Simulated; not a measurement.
CoMo:

```xyz
2
Lattice="2.6949 0.0000 0.0000 -1.3475 2.3339 0.0000 0.0000 0.0000 4.1836" Properties=species:S:1:pos:R:3 pbc="T T T"
Mo    0.0000    1.5559    0.0000
Co    1.3475    0.7780    2.0918
```

The cell comes from a database or a generator and needn't be the stable form of this composition.

Below is the output of the program for this cell. Logs are shortened: lines on timing, memory, paths and dates and some standing lists are left out, and cuts for length are marked.

```text
Warning: where an SCF of this run starts from atoms to list the orders of its open shells, Co (site 1, from 0) starts with 3.00 μB on its 3d shell, in the place of the 3.50 μB that the deck gives it: its open shells can hold no more by Hund's first rule. To start from spheres of the given moment, type scf.initial_density.shell_occupations: []
Warning: RAYON_NUM_THREADS=2 ignored (pool sized by the plan → 2); use --threads N
Engine: dft, aarch64-unknown-linux-gnu
Pseudopotentials: kind: paw
Pseudopotential: Mo, paw, valence charge 14, recommended cutoff 420 eV (normal), Mo.paw
Pseudopotential: Co, paw, valence charge 17, recommended cutoff 420 eV (normal), Co.paw
Functional definition: PBE
  parameter kappa = 0.804
  parameter beta = 0.06672455060314922
  exchange = pbe_x(kappa = kappa, mu = beta*pi^2/3)
  correlation = pbe_c(beta = beta)
Crystal: 2 atoms, lattice volume = 26.313 Å³
Basis set: ecut = 420 eV, 535 PW (Γ), exchange–correlation on 40×40×60 points (8 copies of the dense FFT grid, shifted against one another)
Bands: 23, of which v1, the nominal top of the filled ones, is band 16 counted from 1 (15 counted from 0)
Symmetry: 12 space group operations
Space group: P-6m2 (ITA 187), of the structure as read, at distance tolerance 3.0e-5 Å
Magnetic group: BNS 187.209 (UNI 1439), of the structure as read, at distance tolerance 3.0e-5 Å
k-points: 64 of 847 (time reversal used)
Non-local potential: Mo, projectors of the file, l = 0: 3, l = 1: 2, l = 2: 2, l = 3: 1
Non-local potential: Co, projectors of the file, l = 0: 3, l = 1: 2, l = 2: 3, l = 3: 1
PAW form: soft (Blöchl's): semilocal exchange-correlation on the pseudo side does not see the compensation charge
PAW one-centre angular grid: Mo, 590 points (default); XC on 64 Gauss nodes
PAW one-centre angular grid: Co, 590 points (default); XC on 64 Gauss nodes
Initial density: superposition of atomic densities (chi_scale 0.1, normalization cell)
[... 17 lines left out ...]
SCF iter  13: F=-10081.785922 eV  HF=-10081.785922 eV  |F-HF|=6.60e-10  |Δ(HF+E_count)|=   2.23e-9  Δρ=1.89e-6 (↑4.38e-7 ↓1.89e-6)  dr2=7.90e-10  dr2_m=3.04e-10  M=0.547 μB ∫|m|=0.721 μB  ethr=2.92e-11  ⟨swp⟩=7.7  Hψ=11534  notcnv=0
SCF 1 converged in 13 iterations: F = -10081.785922 eV  dr2 = 7.90e-10
  greatest PAW one-centre occupation: 1.000 electrons in one spin orbital (limit 2), on the Co atom at site 1 (counted from 0), in its partial waves of l = 1
SCF converged after 13 iterations
Magnetization: 0.5468 μB (15.7734 up, 15.2266 down)
Absolute magnetization: 0.7211 μB (∫|ρ↑−ρ↓|, with the PAW one-centre terms)
Spin contamination: 0.0277 ħ² per cell (⟨S²⟩ above its minimum at these occupations)
Per-site moments (μB) at R_I (Å): [(-0.0404629339462788, 1.0753949918523074), (0.6315872842330241, 1.0753949918523074)]
Free energy (F): -10081.785922 eV
Harris-Foulkes:  -10081.785922 eV  (|F-HF|=6.60e-10)
Internal energy: -10081.769778 eV  (E = F + TS)
E sigma→0 (E₀):  -10081.777850 eV
Entropy (-TS):   -0.016144 eV (-8.072 meV/atom)
Fermi energy:    19.995155 eV
--- Per-component energies (eV) ---
  E_band       = -284.264444
  E_kinetic    = 897.334218
  E_local      = -3827.380516  (includes V_loc(G=0)·N_el)
  E_nonlocal   = 596.771849
  E_hartree    = 1558.395372
  E_xc         = -343.072611
  E_vxc        = -434.989286  (∫ρ·V_xc dr)
  E_paw        = -4716.380113  (= ΣΔE_a)
  E_vpaw       = -632.790198  (= ΣTr[D̂ρ^β])
  E_aug_tail   = 0.000129  (compensation charges beyond the density's cutoff)
  E_ewald      = -4247.438106
  E_smearing   = -0.016144  (= −TS)
  E_closure    = -0.000000  (closes the sum)
  Σ components = -10081.785922   (vs F -10081.785922, Δ=0.00e0)
--- Forces (eV/Å), atoms counted from 1 ---
  atom   1  Mo    -0.00000000     0.00000000     0.00000000
  atom   2  Co     0.00000000     0.00000000     0.00000000
  max |Σ_I F_I| component: 3.01e-17 eV/Å
--- Stress (GPa, compression-positive) ---
        1.171024       0.000000       0.000000
        0.000000       1.171024       0.000000
        0.000000       0.000000       3.777606
  P = ⅓ Tr σ = 2.0399 GPa (20.399 kbar)
--- Band table (eV; the first three rows and the last of 128) ---
  k-point 0 ↑: bands = ["-75.2169", "-40.8422", "-38.4698", "-38.4451", "-38.4451", "-14.9719", "-14.0625", "-14.0625", "12.2396", "15.1496", "18.1939", "18.1939", "18.5643", "18.7987", "18.7987", "19.5109", "19.5109", "21.4115", "22.8626", "22.8626", "30.2160", "34.2682", "39.2572"]
  k-point 1 ↑: bands = ["-75.2168", "-40.8442", "-38.4670", "-38.4451", "-38.4451", "-14.9779", "-14.0625", "-14.0625", "12.4741", "15.1800", "18.1408", "18.1408", "18.4663", "18.7062", "18.7062", "19.6808", "19.6808", "20.7863", "22.8622", "22.8622", "30.9302", "34.1981", "38.6767"]
  k-point 2 ↑: bands = ["-75.2168", "-40.8487", "-38.4609", "-38.4451", "-38.4451", "-14.9914", "-14.0626", "-14.0626", "13.1340", "15.1855", "18.0683", "18.0683", "18.2193", "18.5106", "18.5106", "19.5262", "20.0195", "20.0195", "22.8434", "22.8434", "32.3221", "34.1012", "38.2488"]
  k-point 63 ↓: bands = ["-74.4487", "-40.5770", "-37.9387", "-37.6814", "-37.6605", "-15.3035", "-15.0083", "-14.7464", "16.0553", "17.0504", "17.1761", "17.6417", "18.4350", "18.5731", "19.9551", "20.1228", "20.8844", "22.5471", "25.2711", "28.3856", "29.4013", "31.2161", "31.2992"]
```

**Question.** What input gives this log?

**Answer.** Single point with PBE, collinear spin, ferromagnetic start. The files as run (others can give the same):

input.yaml
```yaml
crystal:
  lattice:
    - [2.6949279053, 0.0, 0.0]
    - [-1.3474639526, 2.3338760273, 0.0]
    - [0.0, 0.0, 4.183618]
  atoms:
    - { symbol: Mo, position: [0.3333333333, 0.6666666667, 0.0], spin: 2.5 }
    - { symbol: Co, position: [0.6666666667, 0.3333333333, 0.5], spin: 3.5 }
hamiltonian:
  xc: pbe
  pseudopotentials: { kind: paw }
magnetization:
  spin_polarized: true
kpoints:
  mp_grid: { grid: [11, 11, 7] }
scf:
  occupations: { method: fermi_dirac, width: 0.05 }
output:
  forces: true
  stress: true
  eigenvalues: true
```

Potentials or basis: built-in PAW.
Launch:
```console
$ dft run input.yaml --threads 2 --pin off --max-ram 5632MiB --backend cpu --events-out ev --progress --plain --runs-dir out
```

Caveat: the starting moments weren't kept.

Time and hardware: the PBE single point behind this (2 atoms in its input) took 6.9 s of wall time on 2 threads of Arm Neoverse V2, with a peak memory of 0.36 GiB. The host was shared, so the time is rough. The program was a development build.
